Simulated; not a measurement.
**Sr4BPt: one candidate of a structure search**

Aim: relax a trial structure of Sr4BPt and see where it ends.

Program: an electronic-structure code. Level of theory: DFT PBE, scalar-relativistic, plane waves, PAW. These are calculated values, not measurements.

2 further runs of the same task are left out: 1 that didn't finish, 1 set aside as unsound or not needed.

### 1 The starting structure

It takes space group F-43m (No. 216, cubic). The conventional cell has a = 8.116 Å, b = 8.116 Å, c = 8.116 Å, α = 90.00°, β = 90.00°, γ = 90.00°. Sr (site symmetry 3m) has 6 Sr at 2.85 to 2.89 Å and 3 Pt at 3.36 Å and 3 B at 3.37 Å as nearest neighbours. B (site symmetry -43m) has 12 Sr at 3.37 Å and 4 Pt at 3.51 Å as nearest neighbours. Pt (site symmetry -43m) has 12 Sr at 3.36 Å and 4 B at 3.51 Å as nearest neighbours.

Structure file:

```xyz
6
Lattice="0.0000 4.0578 4.0578 4.0578 0.0000 4.0578 4.0578 4.0578 0.0000" Properties=species:S:1:pos:R:3 pbc="T T T"
Sr    5.0805    3.0351    3.0351
Sr    3.0351    5.0805    3.0351
Sr    3.0351    3.0351    5.0805
Sr    5.0805    5.0805    5.0805
B     2.0289    2.0289    2.0289
Pt    0.0000    0.0000    0.0000
```

The cell is invented: species swapped into a database cell of NdInCu4 (F-43m, No. 216), with B on the Nd sites, Pt on the In sites and Sr on the Cu sites. The dimensions are guesses.

### 2 The guess as it stands, on a coarse mesh

input.yaml reads:

```yaml
crystal:
  lattice:
    - [0.0, 4.05779783, 4.05779783]
    - [4.05779783, 0.0, 4.05779783]
    - [4.05779783, 4.05779783, 0.0]
  atoms:
    - { symbol: Sr, position: [0.1219371, 0.62602097, 0.62602097] }
    - { symbol: Sr, position: [0.62602097, 0.1219371, 0.62602097] }
    - { symbol: Sr, position: [0.62602097, 0.62602097, 0.1219371] }
    - { symbol: Sr, position: [0.62602097, 0.62602097, 0.62602097] }
    - { symbol: B, position: [0.25, 0.25, 0.25] }
    - { symbol: Pt, position: [0.0, 0.0, 0.0] }
basis:
  ecutwfc: 420
kpoints:
  mp_grid: { grid: [4, 4, 4] }
hamiltonian:
  xc: pbe
scf:
  occupations: { method: gaussian, width: 0.1 }
  lower_state_search: "off"
output:
  forces: true
  stress: true
  eigenvalues: true
```

The run is started by

```
$ dft run input.yaml --threads 1 --pin off --max-ram 2048MiB --backend cpu --events-out ev --progress --plain --runs-dir out
```

Log (excerpt; [...] marks lines left out):

```text
[...]
SCF converged after 7 iterations
Free energy (F): -26846.743783 eV
[...]
E sigma→0 (E₀):  -26846.727684 eV
Entropy (-TS):   -0.032197 eV (-5.366 meV/atom)
Fermi energy:    12.136600 eV
[...]
--- Forces (eV/Å), atoms counted from 1 ---
  atom   1  Sr    -0.22843104     0.22843104     0.22843104
  atom   2  Sr     0.22843104    -0.22843104     0.22843104
  atom   3  Sr     0.22843104     0.22843104    -0.22843104
  atom   4  Sr    -0.22843104    -0.22843104    -0.22843104
  atom   5  B      0.00000000    -0.00000000     0.00000000
  atom   6  Pt    -0.00000000     0.00000000     0.00000000
[...]
--- Stress (GPa, compression-positive) ---
       12.509362       0.000000       0.000000
       -0.000000      12.509362       0.000000
       -0.000000       0.000000      12.509362
  P = ⅓ Tr σ = 12.5094 GPa (125.094 kbar)
--- Band table (eV; the first three rows and the last of 8) ---
[...]
```

Wall time 1.9 s (1 thread of Intel Xeon 6975P-C (Granite Rapids), shared host); peak memory 0.41 GiB.

The probe gives pressure 12.5 GPa, largest force 0.40 eV/Å, gap on this mesh none (metal). A cheap, loose relaxation comes first.

### 3 Rough relaxation on the coarse mesh

Changes to input.yaml since step 2:

```diff
@@ -25 +25,6 @@
   eigenvalues: true
+relax:
+  adjacent_minimum: "off"
+  f_tol: 0.04
+  max_steps: 70
+  cell: { stress_tol: 0.4 }
```

The run is started by

```
$ dft run input.yaml --threads 1 --pin off --max-ram 2048MiB --backend cpu --events-out ev --progress --plain --runs-dir out
```

Log:

```text
Warning: RAYON_NUM_THREADS=1 ignored (pool sized by the plan → 1); use --threads N
Engine: dft, x86_64-unknown-linux-gnu
Pseudopotentials: kind: paw
Pseudopotential: Sr, paw, valence charge 10, recommended cutoff 420 eV (normal), Sr.paw
Pseudopotential: B, paw, valence charge 3, recommended cutoff 420 eV (normal), B.paw
Pseudopotential: Pt, paw, valence charge 18, recommended cutoff 420 eV (normal), Pt.paw
Functional definition: PBE
  parameter kappa = 0.804
  parameter beta = 0.06672455060314922
  exchange = pbe_x(kappa = kappa, mu = beta*pi^2/3)
  correlation = pbe_c(beta = beta)
Crystal: 6 atoms, lattice volume = 133.629 Å³
Basis set: ecut = 420 eV, 2637 PW (Γ), exchange–correlation on 80×80×80 points (8 copies of the dense FFT grid, shifted against one another)
Bands: 37, of which v1, the nominal top of the filled ones, is band 31 counted from 1 (30 counted from 0)
Symmetry: 24 space group operations
Space group: F-43m (ITA 216), of the structure as read, at distance tolerance 5.1e-5 Å
k-points: 8 of 64 (time reversal used)
Non-local potential: Sr, projectors of the file, l = 0: 3, l = 1: 2, l = 2: 2
Non-local potential: B, projectors of the file, l = 0: 2, l = 1: 2, l = 2: 1
Non-local potential: Pt, projectors of the file, l = 0: 3, l = 1: 2, l = 2: 2, l = 3: 1
PAW form: soft (Blöchl's): semilocal exchange-correlation on the pseudo side does not see the compensation charge
PAW one-centre angular grid: Sr, 110 points (default); XC on 64 Gauss nodes
PAW one-centre angular grid: B, 110 points (default); XC on 64 Gauss nodes
PAW one-centre angular grid: Pt, 590 points (default); XC on 64 Gauss nodes
Initial density: superposition of atomic densities (neutral atoms: chi_scale 0, normalization atom), corrected by the library's trained network
Initial wavefunctions: pseudopotential atomic-orbital guess
Functional: x = pbe(κ = 0.804, μ = 0.2195149727645171), c = pbe(β = 0.06672455060314922)
SCF iter   1: F=—  HF=-26846.781228 eV  |F-HF|=—  |Δ(HF+E_count)|=         —  Δρ=8.83e-3  dr2=2.22e-1  ethr=1.77e-3  ⟨swp⟩=12.0  Hψ=1753  notcnv=0
preconditioner: auto → Resta (q_TF=auto, 2.394 Å⁻¹)  ε∞=4.3  [insulator: Δε(μ)=0.172 eV  Ē_g=11.944 eV  σ=0.100 eV  W_gap=0.55  n_scr=26 (ndim 8)  ℏωp=21.5 eV  f_vac=0.000  D(μ)=6.60/eV (n_scr^D=58)  ε∞_Penn≈4.3]
SCF iter   2: F=—  HF=-26846.749829 eV  |F-HF|=—  |Δ(HF+E_count)|=   3.14e-2  Δρ=3.54e-3  dr2=2.97e-2  ethr=3.64e-4  ⟨swp⟩=1.5  Hψ=368  notcnv=0
SCF iter   3: F=—  HF=-26846.743847 eV  |F-HF|=—  |Δ(HF+E_count)|=   5.98e-3  Δρ=8.47e-4  dr2=1.48e-3  ethr=4.87e-5  ⟨swp⟩=2.1  Hψ=374  notcnv=0
SCF iter   4: F=—  HF=-26846.743784 eV  |F-HF|=—  |Δ(HF+E_count)|=   6.29e-5  Δρ=2.26e-4  dr2=5.62e-5  ethr=2.43e-6  ⟨swp⟩=2.1  Hψ=469  notcnv=0
SCF iter   5: F=—  HF=-26846.743785 eV  |F-HF|=—  |Δ(HF+E_count)|=   7.66e-7  Δρ=7.56e-5  dr2=1.60e-5  ethr=9.21e-8  ⟨swp⟩=2.9  Hψ=514  notcnv=0
SCF iter   6: F=—  HF=-26846.743783 eV  |F-HF|=—  |Δ(HF+E_count)|=   2.18e-6  Δρ=1.79e-5  dr2=3.05e-7  ethr=2.63e-8  ⟨swp⟩=2.0  Hψ=371  notcnv=0
SCF iter   7: F=-26846.743783 eV  HF=-26846.743783 eV  |F-HF|=1.30e-8  |Δ(HF+E_count)|=   1.09e-7  Δρ=5.64e-6  dr2=3.69e-8  ethr=1.64e-10  ⟨swp⟩=10.8  Hψ=1507  notcnv=0
SCF 1 converged in 7 iterations: F = -26846.743783 eV  dr2 = 3.69e-8
relax step   1: F+E_penalty+E_count = -26846.74378265 eV  Δ(F+E_penalty+E_count) = +0.000e0 eV  max|allowed force component| = 2.284e-1 eV/Å  Δτ_max = 0.0000 Å  P = +12.509 GPa  Ω = 133.629 Å³  (7 SCF iters, dr2 threshold 1.00e-7 eV, accepted)
Crystal: 6 atoms, lattice volume = 154.140 Å³
Basis set: ecut = 420 eV, 2975 PW (Γ), exchange–correlation on 80×80×80 points (8 copies of the dense FFT grid, shifted against one another)
Initial density: handed on by an earlier stage of this run
Initial wavefunctions: those handed on with the density
SCF iter   1: F=—  HF=-26848.461852 eV  |F-HF|=—  |Δ(HF+E_count)|=         —  Δρ=2.86e-2  dr2=3.65e0  ethr=3.10e-3  ⟨swp⟩=8.9  Hψ=1265  notcnv=0
preconditioner: auto → Kerker (q_TF=auto, 2.338 Å⁻¹)  [metal: Δε(μ)=0.036 eV  Ē_g=12.098 eV  σ=0.100 eV  W_gap=0.20  n_scr=26 (ndim 8)  ℏωp=20.1 eV  f_vac=0.000  D(μ)=6.43/eV (n_scr^D=58)]
SCF iter   2: F=—  HF=-26847.878842 eV  |F-HF|=—  |Δ(HF+E_count)|=   5.83e-1  Δρ=9.55e-3  dr2=2.31e-1  ethr=3.10e-3  ⟨swp⟩=2.6  Hψ=481  notcnv=0  defer=5
SCF iter   3: F=—  HF=-26847.839455 eV  |F-HF|=—  |Δ(HF+E_count)|=   3.94e-2  Δρ=4.94e-3  dr2=9.79e-2  ethr=3.79e-4  ⟨swp⟩=1.2  Hψ=352  notcnv=0  defer=8
SCF iter   4: F=—  HF=-26847.814600 eV  |F-HF|=—  |Δ(HF+E_count)|=   2.49e-2  Δρ=9.55e-4  dr2=1.73e-3  ethr=1.60e-4  ⟨swp⟩=2.0  Hψ=369  notcnv=0  defer=8
SCF iter   5: F=—  HF=-26847.814953 eV  |F-HF|=—  |Δ(HF+E_count)|=   3.53e-4  Δρ=4.87e-4  dr2=7.68e-4  ethr=2.84e-6  ⟨swp⟩=2.2  Hψ=497  notcnv=0  defer=8
SCF iter   6: F=—  HF=-26847.814887 eV  |F-HF|=—  |Δ(HF+E_count)|=   6.60e-5  Δρ=1.20e-4  dr2=6.54e-5  ethr=1.26e-6  ⟨swp⟩=2.1  Hψ=371  notcnv=0  defer=8
SCF iter   7: F=—  HF=-26847.814894 eV  |F-HF|=—  |Δ(HF+E_count)|=   6.27e-6  Δρ=3.37e-5  dr2=2.45e-6  ethr=1.07e-7  ⟨swp⟩=2.1  Hψ=426  notcnv=0  defer=8
SCF iter   8: F=-26847.814893 eV  HF=-26847.814893 eV  |F-HF|=2.41e-9  |Δ(HF+E_count)|=   2.64e-7  Δρ=7.74e-6  dr2=9.35e-8  ethr=9.84e-10  ⟨swp⟩=11.0  Hψ=1507  notcnv=0
SCF 2 converged in 8 iterations: F = -26847.814893 eV  dr2 = 9.35e-8
relax step   2: F+E_penalty+E_count = -26847.81489327 eV  Δ(F+E_penalty+E_count) = -1.071e0 eV  max|allowed force component| = 1.344e-1 eV/Å  Δτ_max = 0.0211 Å  P = +5.196 GPa  Ω = 154.140 Å³  energy of the carried Pulay correction = -2.698e-3 eV  (8 SCF iters, dr2 threshold 6.00e-7 eV, accepted)
Crystal: 6 atoms, lattice volume = 174.411 Å³
Basis set: ecut = 420 eV, 3479 PW (Γ), exchange–correlation on 80×80×80 points (8 copies of the dense FFT grid, shifted against one another)
SCF iter   1: F=—  HF=-26848.725630 eV  |F-HF|=—  |Δ(HF+E_count)|=         —  Δρ=2.38e-2  dr2=3.05e0  ethr=3.10e-3  ⟨swp⟩=8.2  Hψ=1189  notcnv=0
preconditioner: auto → Resta (q_TF=auto, 2.290 Å⁻¹)  ε∞=14.4  [insulator: Δε(μ)=0.185 eV  Ē_g=3.525 eV  σ=0.100 eV  W_gap=0.60  n_scr=26 (ndim 8)  ℏωp=12.9 eV  f_vac=0.000  D(μ)=5.49/eV (n_scr^D=50)  ε∞_Penn≈14.4]
SCF iter   2: F=—  HF=-26848.277109 eV  |F-HF|=—  |Δ(HF+E_count)|=   4.49e-1  Δρ=1.16e-2  dr2=2.67e-1  ethr=3.10e-3  ⟨swp⟩=2.8  Hψ=489  notcnv=0  defer=4
preconditioner: auto → Kerker (q_TF=auto, 2.290 Å⁻¹)  [metal: Δε(μ)=0.124 eV  Ē_g=2.999 eV  σ=0.100 eV  W_gap=0.48  n_scr=26 (ndim 8)  ℏωp=12.9 eV  f_vac=0.000  D(μ)=5.92/eV (n_scr^D=58)]
SCF iter   3: F=—  HF=-26848.244026 eV  |F-HF|=—  |Δ(HF+E_count)|=   3.31e-2  Δρ=4.00e-3  dr2=8.89e-2  ethr=4.37e-4  ⟨swp⟩=2.0  Hψ=420  notcnv=0  defer=7
SCF iter   4: F=—  HF=-26848.225268 eV  |F-HF|=—  |Δ(HF+E_count)|=   1.88e-2  Δρ=2.05e-3  dr2=1.11e-2  ethr=1.46e-4  ⟨swp⟩=1.9  Hψ=365  notcnv=0  defer=7
SCF iter   5: F=—  HF=-26848.223717 eV  |F-HF|=—  |Δ(HF+E_count)|=   1.55e-3  Δρ=4.57e-4  dr2=5.43e-4  ethr=1.83e-5  ⟨swp⟩=2.0  Hψ=335  notcnv=0  defer=7
SCF iter   6: F=—  HF=-26848.223728 eV  |F-HF|=—  |Δ(HF+E_count)|=   1.06e-5  Δρ=2.73e-4  dr2=3.59e-4  ethr=8.91e-7  ⟨swp⟩=3.0  Hψ=595  notcnv=0  defer=7
SCF iter   7: F=—  HF=-26848.223689 eV  |F-HF|=—  |Δ(HF+E_count)|=   3.85e-5  Δρ=7.76e-5  dr2=3.18e-5  ethr=5.88e-7  ⟨swp⟩=2.0  Hψ=332  notcnv=0  defer=7
SCF iter   8: F=—  HF=-26848.223685 eV  |F-HF|=—  |Δ(HF+E_count)|=   4.42e-6  Δρ=2.20e-5  dr2=2.59e-6  ethr=5.22e-8  ⟨swp⟩=2.0  Hψ=332  notcnv=0  defer=7
SCF iter   9: F=-26848.223684 eV  HF=-26848.223684 eV  |F-HF|=6.73e-8  |Δ(HF+E_count)|=   3.38e-7  Δρ=4.17e-6  dr2=8.37e-8  ethr=9.84e-10  ⟨swp⟩=10.0  Hψ=1291  notcnv=0
SCF 3 converged in 9 iterations: F = -26848.223684 eV  dr2 = 8.37e-8
relax step   3: F+E_penalty+E_count = -26848.22368421 eV  Δ(F+E_penalty+E_count) = -4.088e-1 eV  max|allowed force component| = 2.217e-1 eV/Å  Δτ_max = 0.0286 Å  P = +1.699 GPa  Ω = 174.411 Å³  energy of the carried Pulay correction = -5.014e-3 eV  (9 SCF iters, dr2 threshold 6.00e-7 eV, accepted)
Crystal: 6 atoms, lattice volume = 188.851 Å³
Basis set: ecut = 420 eV, 3695 PW (Γ), exchange–correlation on 80×80×80 points (8 copies of the dense FFT grid, shifted against one another)
iter 1 solved again at ethr=2.43e-3 eV; its pass at ethr=3.10e-3 eV (dr2=1.48e0 eV) is discarded
SCF iter   1: F=—  HF=-26848.529465 eV  |F-HF|=—  |Δ(HF+E_count)|=         —  Δρ=1.62e-2  dr2=1.51e0  ethr=2.43e-3  ⟨swp⟩=1.0  Hψ=1461  notcnv=0
preconditioner: auto → Kerker (q_TF=auto, 2.260 Å⁻¹)  [metal: Δε(μ)=0.068 eV  Ē_g=3.176 eV  σ=0.100 eV  W_gap=0.36  n_scr=26 (ndim 8)  ℏωp=12.4 eV  f_vac=0.000  D(μ)=5.09/eV (n_scr^D=26)]
SCF iter   2: F=—  HF=-26848.332808 eV  |F-HF|=—  |Δ(HF+E_count)|=   1.97e-1  Δρ=7.06e-3  dr2=1.07e-1  ethr=2.43e-3  ⟨swp⟩=2.1  Hψ=413  notcnv=0
SCF iter   3: F=—  HF=-26848.317986 eV  |F-HF|=—  |Δ(HF+E_count)|=   1.48e-2  Δρ=2.56e-3  dr2=3.71e-2  ethr=1.76e-4  ⟨swp⟩=2.0  Hψ=398  notcnv=0  defer=1
SCF iter   4: F=—  HF=-26848.309812 eV  |F-HF|=—  |Δ(HF+E_count)|=   8.17e-3  Δρ=9.14e-4  dr2=2.79e-3  ethr=6.08e-5  ⟨swp⟩=2.0  Hψ=363  notcnv=0  defer=1
SCF iter   5: F=—  HF=-26848.309310 eV  |F-HF|=—  |Δ(HF+E_count)|=   5.02e-4  Δρ=2.33e-4  dr2=1.63e-4  ethr=4.57e-6  ⟨swp⟩=2.2  Hψ=405  notcnv=0  defer=1
SCF iter   6: F=—  HF=-26848.309346 eV  |F-HF|=—  |Δ(HF+E_count)|=   3.60e-5  Δρ=9.79e-5  dr2=5.01e-5  ethr=2.68e-7  ⟨swp⟩=2.6  Hψ=511  notcnv=0  defer=1
SCF iter   7: F=—  HF=-26848.309342 eV  |F-HF|=—  |Δ(HF+E_count)|=   4.17e-6  Δρ=1.98e-5  dr2=1.41e-6  ethr=8.22e-8  ⟨swp⟩=2.0  Hψ=360  notcnv=0  defer=1
SCF iter   8: F=-26848.309342 eV  HF=-26848.309342 eV  |F-HF|=1.02e-8  |Δ(HF+E_count)|=   2.96e-8  Δρ=3.57e-6  dr2=3.06e-8  ethr=9.84e-10  ⟨swp⟩=9.1  Hψ=1252  notcnv=0
SCF 4 converged in 8 iterations: F = -26848.309342 eV  dr2 = 3.06e-8
relax step   4: F+E_penalty+E_count = -26848.30934226 eV  Δ(F+E_penalty+E_count) = -8.566e-2 eV  max|allowed force component| = 1.769e-2 eV/Å  Δτ_max = 0.0150 Å  P = +0.033 GPa  Ω = 188.851 Å³  energy of the carried Pulay correction = -6.490e-3 eV  (8 SCF iters, dr2 threshold 6.00e-7 eV, accepted)
Basis set: ecut = 420 eV, 3695 PW (Γ), exchange–correlation on 90×90×90 points (8 copies of the dense FFT grid, shifted against one another)
Initial wavefunctions: pseudopotential atomic-orbital guess (no wavefunctions were taken with the density)
iter 1 solved again at ethr=1.62e-5 eV; its pass at ethr=3.10e-3 eV (dr2=9.86e-3 eV) is discarded
SCF iter   1: F=—  HF=-26848.338022 eV  |F-HF|=—  |Δ(HF+E_count)|=         —  Δρ=7.94e-4  dr2=2.81e-4  ethr=1.62e-5  ⟨swp⟩=2.9  Hψ=2125  notcnv=0
eigensolver tolerance schedule: the retry pair's looser diagonalisation over-reported the residual by 34.06 of it (diagonalisation noise at 0.22 of the residual, at the tolerance the schedule requests for it); recorded, not acted on — ethr = c·dr2/N_el stays at c = 1.0e-1
preconditioner: auto → Kerker (q_TF=auto, 2.260 Å⁻¹)  [metal: Δε(μ)=0.091 eV  Ē_g=2.852 eV  σ=0.100 eV  W_gap=0.48  n_scr=26 (ndim 8)  ℏωp=12.4 eV  f_vac=0.000  D(μ)=5.38/eV (n_scr^D=26)]
SCF iter   2: F=—  HF=-26848.340012 eV  |F-HF|=—  |Δ(HF+E_count)|=   1.99e-3  Δρ=3.93e-4  dr2=4.06e-5  ethr=4.61e-7  ⟨swp⟩=2.0  Hψ=541  notcnv=0
SCF iter   3: F=—  HF=-26848.340704 eV  |F-HF|=—  |Δ(HF+E_count)|=   6.92e-4  Δρ=9.70e-5  dr2=2.71e-6  ethr=6.66e-8  ⟨swp⟩=2.0  Hψ=542  notcnv=0
SCF iter   4: F=—  HF=-26848.340906 eV  |F-HF|=—  |Δ(HF+E_count)|=   2.02e-4  Δρ=5.45e-6  dr2=9.84e-8  ethr=4.45e-9  ⟨swp⟩=2.0  Hψ=543  notcnv=0
SCF iter   5: F=—  HF=-26848.340906 eV  |F-HF|=—  |Δ(HF+E_count)|=   1.93e-8  Δρ=1.27e-6  dr2=7.40e-9  ethr=1.61e-10  ⟨swp⟩=2.0  Hψ=389  notcnv=0
SCF iter   6: F=-26848.340906 eV  HF=-26848.340906 eV  |F-HF|=2.58e-10  |Δ(HF+E_count)|=  4.37e-10  Δρ=4.21e-7  dr2=6.03e-10  ethr=6.30e-12  ⟨swp⟩=6.5  Hψ=1186  notcnv=0
SCF 5 converged in 6 iterations: F = -26848.340906 eV  dr2 = 6.03e-10
relax step   5: F+E_penalty+E_count = -26848.34090591 eV  Δ(F+E_penalty+E_count) = -3.156e-2 eV  max|allowed force component| = 1.738e-2 eV/Å  Δτ_max = 0.0000 Å  P = +0.319 GPa  Ω = 188.851 Å³  stress off target by 3.19e-1 GPa  SCF on the basis re-selected at this cell (its energy is not comparable with the rows above)  (6 SCF iters)
basis re-selected at this cell: Δ(F+E_penalty+E_count) = -3.156e-2 eV, ΔP = +0.286 GPa vs the last step (what re-selecting the basis moved, of the pressure what is left beyond the Pulay correction that the steps carried, after the strain that the cell walked since its last selection, with what the two solves' SCF thresholds leave and, on support functions, any second-order correction that the steps lacked; it is no measure of the basis error at this ecutwfc). The dense FFT grid was sized anew with the basis: this SCF ran on 45×45×45 points, the steps before it on 40×40×40, so part of this shift can come from that change (see relax.cell in the input reference). This SCF's stress stands 3.19e-1 GPa from its target on what of the cell is left free (relax.cell.stress_tol is 4.00e-1 GPa) and its largest allowed force component is 1.74e-2 eV/Å (relax.f_tol is 4.00e-2 eV/Å): within both
SCF converged after 6 iterations
Free energy (F): -26848.340906 eV
Harris-Foulkes:  -26848.340906 eV  (|F-HF|=2.58e-10)
Internal energy: -26848.313984 eV  (E = F + TS)
E sigma→0 (E₀):  -26848.327445 eV
Entropy (-TS):   -0.026922 eV (-4.487 meV/atom)
Fermi energy:    7.975573 eV
--- Per-component energies (eV) ---
  E_band       = -780.911496
  E_kinetic    = 1654.335188
  E_local      = -5676.519392  (includes V_loc(G=0)·N_el)
  E_nonlocal   = 1024.062218
  E_hartree    = 1825.273769
  E_xc         = -979.754608
  E_vxc        = -979.400563  (∫ρ·V_xc dr)
  E_paw        = -20311.442612  (= ΣΔE_a)
  E_vpaw       = -453.938127  (= ΣTr[D̂ρ^β])
  E_aug_tail   = 0.000194  (compensation charges beyond the density's cutoff)
  E_ewald      = -4384.268742
  E_smearing   = -0.026922  (= −TS)
  E_closure    = 0.000000  (closes the sum)
  Σ components = -26848.340906   (vs F -26848.340906, Δ=0.00e0)
--- Forces (eV/Å), atoms counted from 1 ---
  atom   1  Sr    -0.01738217     0.01738217     0.01738217
  atom   2  Sr     0.01738217    -0.01738217     0.01738217
  atom   3  Sr     0.01738217     0.01738217    -0.01738217
  atom   4  Sr    -0.01738217    -0.01738217    -0.01738217
  atom   5  B      0.00000000    -0.00000000    -0.00000000
  atom   6  Pt    -0.00000000     0.00000000     0.00000000
  max |Σ_I F_I| component: 8.70e-17 eV/Å
--- Stress (GPa, compression-positive) ---
        0.318937      -0.000000      -0.000000
        0.000000       0.318937       0.000000
       -0.000000       0.000000       0.318937
  P = ⅓ Tr σ = 0.3189 GPa (3.189 kbar)
--- Band table (eV; the first three rows and the last of 8) ---
  k-point 0: bands = ["-89.0487", "-43.2665", "-43.2665", "-43.2665", "-28.4226", "-28.1357", "-28.1357", "-28.1357", "-11.7648", "-10.7936", "-10.7936", "-10.7936", "-10.4780", "-10.4780", "-9.7967", "-9.7967", "-9.7967", "-9.6708", "-9.6708", "-9.6708", "2.5374", "5.2620", "6.1267", "6.2014", "6.2014", "6.2014", "6.3771", "6.3771", "7.1718", "7.1718", "7.1718", "8.2409", "8.2409", "8.2409", "9.4778", "9.4778", "9.7718"]
  k-point 1: bands = ["-89.0487", "-43.2665", "-43.2665", "-43.2665", "-28.3937", "-28.1669", "-28.1358", "-28.1358", "-11.6093", "-10.7478", "-10.7244", "-10.7244", "-10.4315", "-10.4315", "-9.9389", "-9.9139", "-9.9139", "-9.7965", "-9.6905", "-9.6905", "2.7659", "5.1210", "6.0806", "6.2096", "6.2096", "6.3308", "6.3534", "6.3534", "7.4669", "7.4669", "7.7882", "8.2072", "8.4081", "8.4081", "9.4274", "9.4274", "9.4706"]
  k-point 2: bands = ["-89.0487", "-43.2665", "-43.2665", "-43.2665", "-28.3531", "-28.2098", "-28.1359", "-28.1359", "-11.4240", "-10.6637", "-10.6637", "-10.5179", "-10.4192", "-10.2374", "-10.2374", "-10.1831", "-10.1831", "-9.7962", "-9.6971", "-9.6971", "3.0192", "5.0284", "5.8979", "6.2236", "6.2236", "6.3245", "6.3245", "6.6348", "7.6138", "7.8651", "7.8651", "8.5340", "8.5340", "9.3210", "9.3730", "9.3730", "9.6729"]
  k-point 7: bands = ["-89.0487", "-43.2665", "-43.2665", "-43.2665", "-28.2882", "-28.2758", "-28.1362", "-28.1362", "-11.0478", "-11.0080", "-10.5344", "-10.5210", "-10.3118", "-10.2794", "-10.2631", "-10.2494", "-9.9552", "-9.9551", "-9.8337", "-9.8334", "3.1106", "5.2964", "5.9911", "6.2220", "6.3006", "6.3104", "6.3782", "6.8839", "7.0237", "8.0569", "8.2008", "8.2838", "8.9231", "9.1893", "9.2861", "9.3477", "9.8383"]
--- Relaxed structure (4 steps of the walk, 4 accepted, 1 SCFs on fresh bases) ---
  F+E_penalty+E_count = -26848.34090591 eV   max|allowed force component| = 1.738e-2 eV/Å   (the final SCF, on the basis selected at the relaxed cell)
  cell:  # Å, volume = 188.8510 Å³
    - [-4.9972031212099394e-34, 4.553686524546408, 4.553686524546408]
    - [4.553686524546408, 2.654496955312398e-33, 4.553686524546408]
    - [4.553686524546408, 4.553686524546408, 4.3869267717659636e-33]
  atoms:
    - { symbol: Sr, position: [0.12355316187432464, 0.6254822793752249, 0.625482279375225] }
    - { symbol: Sr, position: [0.6254822793752249, 0.12355316187432464, 0.625482279375225] }
    - { symbol: Sr, position: [0.6254822793752249, 0.6254822793752249, 0.12355316187432464] }
    - { symbol: Sr, position: [0.6254822793752249, 0.6254822793752249, 0.6254822793752249] }
    - { symbol: B, position: [0.24999999999999997, 0.24999999999999997, 0.24999999999999997] }
    - { symbol: Pt, position: [-1.4420403729334904e-17, -1.434915311719451e-17, -1.4349153117194514e-17] }
```

Wall time 11 s (1 thread of Intel Xeon 6975P-C (Granite Rapids), shared host); peak memory 0.47 GiB.

The steps of the relaxation:

```
step  E - E(step 1) (eV/cell)  largest force component (eV/Å)  pressure (GPa)  volume (Å³)
   1                   0.0000                          0.2284           12.51       133.63
   2                  -1.0711                          0.1344            5.20       154.14
   3                  -1.4799                          0.2217            1.70       174.41
   4                  -1.5656                          0.0177            0.03       188.85
   5                  -1.5971                          0.0174            0.32       188.85
```

Step 1 is the start. Step 5 repeats the geometry before it on a plane-wave basis chosen anew for that cell, so its energy need not be comparable with the rows above.

Lengths and angles in the start's conventional setting:

|  | before | after | change |
| --- | --- | --- | --- |
| a (Å) | 8.116 | 9.107 | +12.2 % |
| b (Å) | 8.116 | 9.107 | +12.2 % |
| c (Å) | 8.116 | 9.107 | +12.2 % |
| volume (Å³/atom) | 22.27 | 31.48 | +41.3 % |
| shortest distance (Å) | 2.846 | 3.208 | +12.7 % |
| space group (0.01 Å) | F-43m | F-43m | same |

The run keeps the 24 symmetry operations of the start, so it could not have lowered the symmetry.

[end of part 1 of 2]
